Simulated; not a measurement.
# C2H2N2O2Si: single points with varied inputs

How do the results and run time of C2H2N2O2Si respond when the settings are drawn wide?

The runs use an electronic-structure code, Gaussian basis; the settings change from run to run.

## Step 1: The geometry

The structure was relaxed beforehand with PBE0-D4 in a triple-zeta def2 set.

SMILES `O=C=N[SiH2]N=C=O`, 9 atoms, charge 0, spin multiplicity 1.

Atoms are counted from 1 here; the program's logs count them from 0.

Bond lengths: O1–C2 1.162 Å, C2–N3 1.194 Å, N3–Si4 1.699 Å, Si4–N5 1.699 Å, Si4–H8 1.475 Å, Si4–H9 1.475 Å, N5–C6 1.194 Å, C6–O7 1.162 Å. Angles: O1–C2–N3 178.5°, C2–N3–Si4 165.6°, N3–Si4–N5 110.5°, N3–Si4–H8 108.6°, N3–Si4–H9 108.6°, N5–Si4–H8 108.6°, N5–Si4–H9 108.6°, H8–Si4–H9 111.9°, Si4–N5–C6 165.5°, N5–C6–O7 178.5°.

## Step 2: revPBE0/def2-SVP

Options: unrestricted orbitals, a grid of angular degree 11.

in.yaml

```yaml
crystal:
  periodic: [false, false, false]
  atoms:
    - {symbol: O, position_ang: [-2.752419, -0.382898, -1.952526]}
    - {symbol: C, position_ang: [-1.877967, -0.606659, -1.219991]}
    - {symbol: N, position_ang: [-0.990091, -0.866266, -0.465284]}
    - {symbol: Si, position_ang: [0.374231, -0.827885, 0.547089]}
    - {symbol: N, position_ang: [1.071686, 0.721762, 0.548562]}
    - {symbol: C, position_ang: [1.333075, 1.872040, 0.364464]}
    - {symbol: O, position_ang: [1.612111, 2.989034, 0.203862]}
    - {symbol: H, position_ang: [1.367876, -1.790667, 0.034981]}
    - {symbol: H, position_ang: [-0.050100, -1.154860, 1.921743]}
basis:
  gaussian: {orbitals: def2-SVP, final_grid: {core_spheres: 5, valence_spheres: 4, degree: 11}}
magnetization: {spin_polarized: true, initial_magnetization: 0}
hamiltonian: {xc: {name: revPBE0}}
```

On the command line:

```
dft run in.yaml --threads 4 --pin off --events-out ev --progress --plain --max-ram 10444MiB
```

The log of the run:

```text
Functional definition: revPBE0
  name "revPBE0"
  cite "Zhang & Yang, Phys. Rev. Lett. 80, 890 (1998) doi:10.1103/PhysRevLett.80.890"
  cite "Adamo & Barone, J. Chem. Phys. 110, 6158 (1999) doi:10.1063/1.478522"
  cite "Perdew, Burke & Ernzerhof, Phys. Rev. Lett. 77, 3865 (1996) doi:10.1103/PhysRevLett.77.3865"
  parameter a = 0.25
  parameter kappa = 1.245
  parameter beta = 0.06672455060314922
  exchange = (1 - a)*pbe_x(kappa = kappa, mu = beta*pi^2/3) + a*exact_x
  correlation = pbe_c(beta = beta)
1100 factors; integrals over basis functions are off by at most 1.0e-3 eV
mean field evaluation 1: about -17037.3204 eV, gradient 4.5e1 eV
mean field evaluation 2: about -17032.4430 eV, gradient 5.8e1 eV
mean field evaluation 4: about -17044.4850 eV, gradient 1.2e0 eV
mean field evaluation 8: about -17044.7441 eV, gradient 2.3e-1 eV
mean field evaluation 16: about -17044.7443 eV, gradient 4.1e-5 eV
mean field -17044.74433887 eV, -626.3828011109 hartree, gradient 4.1e-5 eV, S^2 0.000000; 0 other end points of the search recorded, 0 dependent functions left out
reference -17044.74435896 eV, -626.3828018493 hartree; 29, 29 occupied and 83, 83 virtual orbitals, 1100 factors
Total energy: -17044.74435896 eV, -626.3828018493 hartree
```

It took 1.6 s on 4 threads of Arm Neoverse N1, shared host.

⟨S²⟩ 0.000.

## Step 3: revPBE0/cc-pVDZ

This run has D4 dispersion, high accuracy.

Edit in.yaml of step 2 so:

```diff
@@ -13,4 +13,4 @@
 basis:
-  gaussian: {orbitals: def2-SVP, final_grid: {core_spheres: 5, valence_spheres: 4, degree: 11}}
-magnetization: {spin_polarized: true, initial_magnetization: 0}
-hamiltonian: {xc: {name: revPBE0}}
+  gaussian: {orbitals: cc-pVDZ}
+hamiltonian: {xc: {name: revPBE0}, dispersion: d4}
+accuracy: high
```

The command is unchanged.

The log of the run, cut to the lines that bear on the results:

```text
Functional definition: revPBE0
  name "revPBE0"
  cite "Zhang & Yang, Phys. Rev. Lett. 80, 890 (1998) doi:10.1103/PhysRevLett.80.890"
  cite "Adamo & Barone, J. Chem. Phys. 110, 6158 (1999) doi:10.1063/1.478522"
  cite "Perdew, Burke & Ernzerhof, Phys. Rev. Lett. 77, 3865 (1996) doi:10.1103/PhysRevLett.77.3865"
[...]
2434 factors; integrals over basis functions are off by at most 3.6e-9 eV
[...]
mean field -17054.44116087 eV, -626.7391527464 hartree, gradient 6.4e-8 eV, S^2 0.000000; 0 other end points of the search recorded, 0 dependent functions left out
reference -17054.44116361 eV, -626.7391528473 hartree; 29, 29 occupied and 83, 83 virtual orbitals, 2434 factors
Total energy: -17054.93098028 eV, -626.7571532779 hartree
```

Wall time 5.5 s (4 threads of Arm Neoverse N1, shared host).

## Step 4: B97M-V/pcseg-2

This run has coordinates scaled by 0.96, density fitting with def2-universal-jkfit, high accuracy, the search for lower states set to light.

in.yaml

```yaml
crystal:
  periodic: [false, false, false]
  atoms:
    - {symbol: O, position_ang: [-2.642322, -0.367582, -1.874425]}
    - {symbol: C, position_ang: [-1.802849, -0.582393, -1.171192]}
    - {symbol: N, position_ang: [-0.950488, -0.831616, -0.446673]}
    - {symbol: Si, position_ang: [0.359262, -0.794770, 0.525206]}
    - {symbol: N, position_ang: [1.028818, 0.692891, 0.526620]}
    - {symbol: C, position_ang: [1.279752, 1.797158, 0.349885]}
    - {symbol: O, position_ang: [1.547626, 2.869472, 0.195708]}
    - {symbol: H, position_ang: [1.313161, -1.719040, 0.033582]}
    - {symbol: H, position_ang: [-0.048096, -1.108666, 1.844873]}
basis:
  gaussian: {orbitals: pcseg-2, fitting: {mean_field: def2-universal-jkfit}}
hamiltonian: {xc: {name: B97M-V}}
accuracy: high
scf: {lower_state_search: light}
```

The command is unchanged.

The log of the run, cut to the lines that bear on the results:

```text
Functional definition: B97M-V
  name "B97M-V"
  cite "Mardirossian & Head-Gordon, J. Chem. Phys. 142, 074111 (2015) doi:10.1063/1.4907719"
  cite "Becke, J. Chem. Phys. 107, 8554 (1997) doi:10.1063/1.475007"
  cite "Vydrov & Van Voorhis, J. Chem. Phys. 133, 244103 (2010) doi:10.1063/1.3521275"
  # Of w^i u^j: cxij and so on, Table III.
[...]
  gx(w, u) = cx00 + cx01*u + cx02*u^2 + (cx10 + cx11*u)*w
  gss(w, u) = css00 + css02*u^2 + css10*w + (css32*w^3 + css42*w^4)*u^2
  gos(w, u) = cos00 + cos01*u + cos03*u^3 + cos10*w + cos32*w^3*u^2
[...]
      + integral(e_c_pw_mod_opposite_spin*gos(b97_w_opposite, b97_u_opposite)) + vv10(b, c)
622 factors; integrals over basis functions are off by at most 1.2e0 eV
[...]
mean field -17059.62039899 eV, -626.9294862369 hartree, gradient 4.2e-8 eV, S^2 0.000000; 0 other end points of the search recorded, 0 dependent functions left out
reference -17059.62040569 eV, -626.9294864832 hartree; 29, 29 occupied and 213, 213 virtual orbitals, 622 factors
Total energy: -17059.62040569 eV, -626.9294864832 hartree
```

Wall time 54 s (4 threads of Arm Neoverse N1, shared host); peak memory 0.66 GiB.

## Step 5: wB97M-V/6-31G*

Options: atoms shaken by 0.03 Å, density fitting with def2-universal-jkfit, a point charge of 1.00 e beside it, the search for lower states set to light.

in.yaml

```yaml
crystal:
  periodic: [false, false, false]
  atoms:
    - {symbol: O, position_ang: [-2.732736, -0.396319, -1.980266]}
    - {symbol: C, position_ang: [-1.931687, -0.619011, -1.185083]}
    - {symbol: N, position_ang: [-0.944288, -0.876117, -0.481816]}
    - {symbol: Si, position_ang: [0.406940, -0.804540, 0.607518]}
    - {symbol: N, position_ang: [1.122070, 0.747486, 0.503484]}
    - {symbol: C, position_ang: [1.280426, 1.871505, 0.397462]}
    - {symbol: O, position_ang: [1.575155, 3.004309, 0.159246]}
    - {symbol: H, position_ang: [1.332052, -1.844602, 0.019910]}
    - {symbol: H, position_ang: [0.019209, -1.114443, 1.947078]}
basis:
  gaussian: {orbitals: "6-31G*", fitting: {mean_field: def2-universal-jkfit}, point_charges: [{charge: 1.00, position_ang: [4.518, 0.197, 0.167]}]}
hamiltonian: {xc: {name: wB97M-V}}
scf: {lower_state_search: light}
```

Launched as before.

The log of the run, cut to the lines that bear on the results:

```text
Functional definition: wB97M-V
  name "wB97M-V"
  cite "Mardirossian & Head-Gordon, J. Chem. Phys. 144, 214110 (2016) doi:10.1063/1.4952647"
  cite "Becke, J. Chem. Phys. 107, 8554 (1997) doi:10.1063/1.475007"
  cite "Vydrov & Van Voorhis, J. Chem. Phys. 133, 244103 (2010) doi:10.1063/1.3521275"
  # Of w^i u^j: cxij and so on, Table III.
[...]
  gx(w, u) = 1 - cx + cx01*u + cx10*w
  gss(w, u) = css00 + css04*u^4 + css10*w + css20*w^2 + css43*w^4*u^3
  gos(w, u) = cos00 + cos10*w + (cos20 + cos21*u)*w^2 + (cos60 + cos61*u)*w^6
[...]
      + integral(e_c_pw_mod_opposite_spin*gos(b97_w_opposite, b97_u_opposite)) + vv10(b, c)
622 factors; integrals over basis functions are off by at most 9.9e-2 eV
622 factors; integrals over basis functions are off by at most 3.3e-7 eV
[...]
mean field -17055.96222877 eV, -626.7950509610 hartree, gradient 6.2e-5 eV, S^2 0.000000; 0 other end points of the search recorded, 0 dependent functions left out
reference -17055.96226525 eV, -626.7950523014 hartree; 29, 29 occupied and 84, 84 virtual orbitals, 622 factors
Total energy: -17055.96226525 eV, -626.7950523014 hartree
```

It took 6 s on 4 threads of Arm Neoverse N1, shared host.

## Step 6: SPW92/def2-SVP

This run has charge +1, multiplicity 2, restricted open-shell orbitals, density fitting with def2-universal-jkfit.

in.yaml

```yaml
crystal:
  periodic: [false, false, false]
  atoms:
    - {symbol: O, position_ang: [-2.752419, -0.382898, -1.952526]}
    - {symbol: C, position_ang: [-1.877967, -0.606659, -1.219991]}
    - {symbol: N, position_ang: [-0.990091, -0.866266, -0.465284]}
    - {symbol: Si, position_ang: [0.374231, -0.827885, 0.547089]}
    - {symbol: N, position_ang: [1.071686, 0.721762, 0.548562]}
    - {symbol: C, position_ang: [1.333075, 1.872040, 0.364464]}
    - {symbol: O, position_ang: [1.612111, 2.989034, 0.203862]}
    - {symbol: H, position_ang: [1.367876, -1.790667, 0.034981]}
    - {symbol: H, position_ang: [-0.050100, -1.154860, 1.921743]}
basis:
  gaussian: {orbitals: def2-SVP, fitting: {mean_field: def2-universal-jkfit}}
total_charge: 1
magnetization: {spin_polarized: false, initial_magnetization: 1}
hamiltonian: {xc: {name: SPW92}}
output: {forces: true}
```

The command is unchanged.

The log of the run, cut to the lines that bear on the results:

```text
Functional definition: SPW92
  name "SPW92"
  cite "Dirac, Proc. Camb. Phil. Soc. 26, 376 (1930) doi:10.1017/S0305004100016108"
  cite "Slater, Phys. Rev. 81, 385 (1951) doi:10.1103/PhysRev.81.385"
  cite "Perdew & Wang, Phys. Rev. B 45, 13244 (1992) doi:10.1103/PhysRevB.45.13244"
[...]
622 factors; integrals over basis functions are off by at most 3.3e-1 eV
[...]
mean field -16937.46227208 eV, -622.4402578747 hartree, gradient 3.2e-6 eV, S^2 0.750000; 7 other end points of the search recorded, 0 dependent functions left out
[...]
reference -16937.46229899 eV, -622.4402588636 hartree; 29, 28 occupied and 83, 84 virtual orbitals, 622 factors
Total energy: -16937.46229899 eV, -622.4402588636 hartree
Atom 0 at    -2.752419    -0.382898    -1.952526 Å, force    -0.012944     0.018547    -0.016034 eV/Å
Atom 1 at    -1.877967    -0.606659    -1.219991 Å, force    -1.790019     0.323428    -1.454168 eV/Å
Atom 2 at    -0.990091    -0.866266    -0.465284 Å, force     1.629141    -0.505615     1.395547 eV/Å
Atom 3 at     0.374231    -0.827885     0.547089 Å, force    -0.300319     0.686363    -0.464289 eV/Å
Atom 4 at     1.071686     0.721762     0.548562 Å, force    -0.465756    -2.123224     0.362536 eV/Å
Atom 5 at     1.333075     1.872040     0.364464 Å, force     0.662742     2.219009    -0.242556 eV/Å
Atom 6 at     1.612111     2.989034     0.203862 Å, force    -0.006260     0.024432    -0.012000 eV/Å
Atom 7 at     1.367876    -1.790667     0.034981 Å, force     0.494581    -0.480271    -0.254413 eV/Å
Atom 8 at    -0.050100    -1.154860     1.921743 Å, force    -0.211166    -0.162670     0.685376 eV/Å
Dipole moment:     0.244849    -0.554020     0.370325 e Å
```

Wall time 5 s (4 threads of Arm Neoverse N1, shared host).

Largest force 2.329 eV/Å.

## Step 7: PBEsol/cc-pVTZ

This run has D4 dispersion, high accuracy, the search for lower states set to full.

Edit in.yaml of step 6 so:

```diff
@@ -13,6 +13,6 @@
 basis:
-  gaussian: {orbitals: def2-SVP, fitting: {mean_field: def2-universal-jkfit}}
-total_charge: 1
-magnetization: {spin_polarized: false, initial_magnetization: 1}
-hamiltonian: {xc: {name: SPW92}}
+  gaussian: {orbitals: cc-pVTZ}
+hamiltonian: {xc: {name: PBEsol}, dispersion: d4}
+accuracy: high
+scf: {lower_state_search: full}
 output: {forces: true}
```

The command is unchanged.

The log of the run, cut to the lines that bear on the results:

```text
Functional definition: PBEsol
  name "PBEsol"
  cite "Perdew et al., Phys. Rev. Lett. 100, 136406 (2008) doi:10.1103/PhysRevLett.100.136406"
  cite "Perdew, Burke & Ernzerhof, Phys. Rev. Lett. 77, 3865 (1996) doi:10.1103/PhysRevLett.77.3865"
  parent pbesol
[...]
4024 factors; integrals over basis functions are off by at most 1.2e-8 eV
[...]
mean field -17002.29336781 eV, -624.8227566985 hartree, gradient 9.7e-8 eV, S^2 0.000000; 0 other end points of the search recorded, 0 dependent functions left out
[...]
reference -17002.29337145 eV, -624.8227568326 hartree; 29, 29 occupied and 213, 213 virtual orbitals, 4024 factors
Total energy: -17002.36844336 eV, -624.8255156741 hartree
Atom 0 at    -2.752419    -0.382898    -1.952526 Å, force    -0.968622     0.241080    -0.809143 eV/Å
Atom 1 at    -1.877967    -0.606659    -1.219991 Å, force     0.151724    -0.007120     0.116352 eV/Å
Atom 2 at    -0.990091    -0.866266    -0.465284 Å, force     0.536194    -0.247592     0.486538 eV/Å
Atom 3 at     0.374231    -0.827885     0.547089 Å, force     0.017216    -0.038699     0.025659 eV/Å
Atom 4 at     1.071686     0.721762     0.548562 Å, force    -0.096663    -0.739682     0.170192 eV/Å
Atom 5 at     1.333075     1.872040     0.364464 Å, force    -0.069975    -0.178292     0.007498 eV/Å
Atom 6 at     1.612111     2.989034     0.203862 Å, force     0.313740     1.233988    -0.173541 eV/Å
Atom 7 at     1.367876    -1.790667     0.034981 Å, force     0.201462    -0.196060    -0.102392 eV/Å
Atom 8 at    -0.050100    -1.154860     1.921743 Å, force    -0.085077    -0.067623     0.278836 eV/Å
Dipole moment:     0.143672    -0.324719     0.216903 e Å
```

Run time: 21 s. Hardware: 4 threads of Arm Neoverse N1, shared host; peak memory 1.3 GiB.

Largest force 1.285 eV/Å, dipole 2.00 D.

## Step 8: revPBE0/def2-TZVPD

Set apart from the defaults: a grid of angular degree 23, finite nuclei, D4 dispersion.

Edit in.yaml of step 7 so:

```diff
@@ -13,6 +13,3 @@
 basis:
-  gaussian: {orbitals: cc-pVTZ}
-hamiltonian: {xc: {name: PBEsol}, dispersion: d4}
-accuracy: high
-scf: {lower_state_search: full}
-output: {forces: true}
+  gaussian: {orbitals: def2-TZVPD, final_grid: {core_spheres: 8, valence_spheres: 7, degree: 23}, nuclear_model: gaussian}
+hamiltonian: {xc: {name: revPBE0}, dispersion: d4}
```

Same command.

The log of the run, cut to the lines that bear on the results:

```text
Functional definition: revPBE0
  name "revPBE0"
  cite "Zhang & Yang, Phys. Rev. Lett. 80, 890 (1998) doi:10.1103/PhysRevLett.80.890"
  cite "Adamo & Barone, J. Chem. Phys. 110, 6158 (1999) doi:10.1063/1.478522"
  cite "Perdew, Burke & Ernzerhof, Phys. Rev. Lett. 77, 3865 (1996) doi:10.1103/PhysRevLett.77.3865"
[...]
1472 factors; their error is unknown
[...]
mean field -17058.21028026 eV, -626.8776653295 hartree, gradient 1.7e-5 eV, S^2 0.000000; 0 other end points of the search recorded, 0 dependent functions left out
reference -17058.21034284 eV, -626.8776676291 hartree; 29, 29 occupied and 260, 260 virtual orbitals, 1472 factors
Total energy: -17058.70015951 eV, -626.8956680598 hartree
```

Wall time 4.6 s (4 threads of Arm Neoverse N1, shared host); peak memory 0.63 GiB.

## Step 9: BHLYP/def2-TZVPP

Set apart from the defaults: atoms shaken by 0.08 Å, high accuracy.

in.yaml

```yaml
crystal:
  periodic: [false, false, false]
  atoms:
    - {symbol: O, position_ang: [-2.631426, -0.297173, -2.008957]}
    - {symbol: C, position_ang: [-2.021284, -0.694076, -1.259829]}
    - {symbol: N, position_ang: [-0.860896, -0.847195, -0.597226]}
    - {symbol: Si, position_ang: [0.333815, -0.780301, 0.548340]}
    - {symbol: N, position_ang: [1.049459, 0.762753, 0.458723]}
    - {symbol: C, position_ang: [1.260742, 1.850873, 0.183706]}
    - {symbol: O, position_ang: [1.698188, 2.922968, 0.143462]}
    - {symbol: H, position_ang: [1.527396, -1.732389, 0.200803]}
    - {symbol: H, position_ang: [0.049861, -1.084424, 1.823751]}
basis:
  gaussian: {orbitals: def2-TZVPP}
hamiltonian: {xc: {name: BHLYP}}
accuracy: high
output: {forces: true}
```

Same command.

The log of the run, cut to the lines that bear on the results:

```text
Functional definition: BHLYP
  name "BHLYP"
  cite "Becke, J. Chem. Phys. 98, 1372 (1993) doi:10.1063/1.464304"
  cite "Becke, Phys. Rev. A 38, 3098 (1988) doi:10.1103/PhysRevA.38.3098"
  cite "Lee, Yang & Parr, Phys. Rev. B 37, 785 (1988) doi:10.1103/PhysRevB.37.785"
[...]
4229 factors; integrals over basis functions are off by at most 4.3e-8 eV
[...]
mean field -17056.72571449 eV, -626.8231085436 hartree, gradient 7.2e-8 eV, S^2 0.000000; 0 other end points of the search recorded, 0 dependent functions left out
[...]
reference -17056.72574593 eV, -626.8231096990 hartree; 29, 29 occupied and 227, 227 virtual orbitals, 4229 factors
Total energy: -17056.72574593 eV, -626.8231096990 hartree
Atom 0 at    -2.631426    -0.297173    -2.008957 Å, force   -10.532481     4.543720   -10.403408 eV/Å
Atom 1 at    -2.021284    -0.694076    -1.259829 Å, force    18.148063    -4.426525    13.835549 eV/Å
Atom 2 at    -0.860896    -0.847195    -0.597226 Å, force    -7.912519    -0.274687    -3.744463 eV/Å
Atom 3 at     0.333815    -0.780301     0.548340 Å, force     2.797187    -0.518646    -2.954817 eV/Å
Atom 4 at     1.049459     0.762753     0.458723 Å, force    -1.961325    -4.694096     0.586849 eV/Å
Atom 5 at     1.260742     1.850873     0.183706 Å, force     2.613083     4.403377     0.711540 eV/Å
Atom 6 at     1.698188     2.922968     0.143462 Å, force    -0.688380     0.630181    -1.026108 eV/Å
Atom 7 at     1.527396    -1.732389     0.200803 Å, force    -1.314468     0.771545     0.074357 eV/Å
Atom 8 at     0.049861    -1.084424     1.823751 Å, force    -1.149160    -0.434870     2.920500 eV/Å
Dipole moment:    -0.579313    -0.485086     0.016304 e Å
```

Wall time 31 s (4 threads of Arm Neoverse N1, shared host); peak memory 1.7 GiB.

Largest force 23.246 eV/Å, dipole 3.63 D.

## Step 10: rPW86-PBE/cc-pVDZ

This run has a grid of angular degree 47, a point charge of -1.00 e beside it.

in.yaml

```yaml
crystal:
  periodic: [false, false, false]
  atoms:
    - {symbol: O, position_ang: [-2.752419, -0.382898, -1.952526]}
    - {symbol: C, position_ang: [-1.877967, -0.606659, -1.219991]}
    - {symbol: N, position_ang: [-0.990091, -0.866266, -0.465284]}
    - {symbol: Si, position_ang: [0.374231, -0.827885, 0.547089]}
    - {symbol: N, position_ang: [1.071686, 0.721762, 0.548562]}
    - {symbol: C, position_ang: [1.333075, 1.872040, 0.364464]}
    - {symbol: O, position_ang: [1.612111, 2.989034, 0.203862]}
    - {symbol: H, position_ang: [1.367876, -1.790667, 0.034981]}
    - {symbol: H, position_ang: [-0.050100, -1.154860, 1.921743]}
basis:
  gaussian: {orbitals: cc-pVDZ, final_grid: {core_spheres: 20, valence_spheres: 16, degree: 47}, point_charges: [{charge: -1.00, position_ang: [5.296, -0.632, -0.221]}]}
hamiltonian: {xc: {name: rPW86-PBE}}
output: {forces: true}
```

Launched as before.

The log of the run, cut to the lines that bear on the results:

```text
Functional definition: rPW86-PBE
  name "rPW86-PBE"
  cite "Murray, Lee & Langreth, J. Chem. Theory Comput. 5, 2754 (2009) doi:10.1021/ct900365q"
  cite "Perdew, Burke & Ernzerhof, Phys. Rev. Lett. 77, 3865 (1996) doi:10.1103/PhysRevLett.77.3865"
  parent pbe
[...]
1380 factors; their error is unknown
[...]
mean field -17086.55162156 eV, -627.9191904117 hartree, gradient 1.0e-5 eV, S^2 0.000000; 0 other end points of the search recorded, 0 dependent functions left out
[...]
reference -17086.55171532 eV, -627.9191938572 hartree; 29, 29 occupied and 83, 83 virtual orbitals, 1380 factors
Total energy: -17086.55171532 eV, -627.9191938572 hartree
Atom 0 at    -2.752419    -0.382898    -1.952526 Å, force    -2.151732     0.518034    -1.782631 eV/Å
Atom 1 at    -1.877967    -0.606659    -1.219991 Å, force     0.748223    -0.106012     0.576962 eV/Å
Atom 2 at    -0.990091    -0.866266    -0.465284 Å, force     0.050826    -0.436775     0.332964 eV/Å
Atom 3 at     0.374231    -0.827885     0.547089 Å, force     1.268822    -0.614212     0.516232 eV/Å
Atom 4 at     1.071686     0.721762     0.548562 Å, force    -0.295370    -0.886037     0.368202 eV/Å
Atom 5 at     1.333075     1.872040     0.364464 Å, force     0.031685    -0.573964    -0.006619 eV/Å
Atom 6 at     1.612111     2.989034     0.203862 Å, force     0.536420     2.467331    -0.321727 eV/Å
Atom 7 at     1.367876    -1.790667     0.034981 Å, force     0.134983    -0.265697    -0.098050 eV/Å
Atom 8 at    -0.050100    -1.154860     1.921743 Å, force    -0.237111    -0.089855     0.398333 eV/Å
Dipole moment:     0.369739    -0.348177     0.225873 e Å
```

Wall time 2.9 s (4 threads of Arm Neoverse N1, shared host).

Largest force 2.842 eV/Å, dipole 2.67 D.

## Step 11: All runs side by side

```tsv
level	charge	multiplicity	geometry	functions	energy (eV)	time
revPBE0/def2-SVP	0	1	relaxed	112	-17044.744	1.6 s
revPBE0/cc-pVDZ	0	1	relaxed	112	-17054.931	5.5 s
B97M-V/pcseg-2	0	1	scaled	242	-17059.620	54 s
wB97M-V/6-31G*	0	1	shaken, point charge	113	-17055.962	6 s
SPW92/def2-SVP	1	2	relaxed	112	-16937.462	5 s
PBEsol/cc-pVTZ	0	1	relaxed	242	-17002.368	21 s
revPBE0/def2-TZVPD	0	1	relaxed	289	-17058.700	4.6 s
BHLYP/def2-TZVPP	0	1	shaken	256	-17056.726	31 s
rPW86-PBE/cc-pVDZ	0	1	relaxed, point charge	112	-17086.552	2.9 s
```

## Step 12: Summary of results

```
                                         quantity                    value
                                             runs                        9
                                         quickest  revPBE0/def2-SVP, 1.6 s
                                          slowest     B97M-V/pcseg-2, 54 s
spread of total energies, same state and geometry                  56.3 eV
```

**Reading.** Run time spans a factor of 33, from revPBE0/def2-SVP to B97M-V/pcseg-2. The jobs differ in tasks and options as well as level. The totals spread over 56 eV; they can't be compared across methods or bases. At the PBE0-D4/def2-TZVP geometry and in the same state, runs without warnings or point charges leave forces up to 1.29 eV/Å (PBEsol/cc-pVTZ), against 23.2 eV/Å where the atoms were moved.
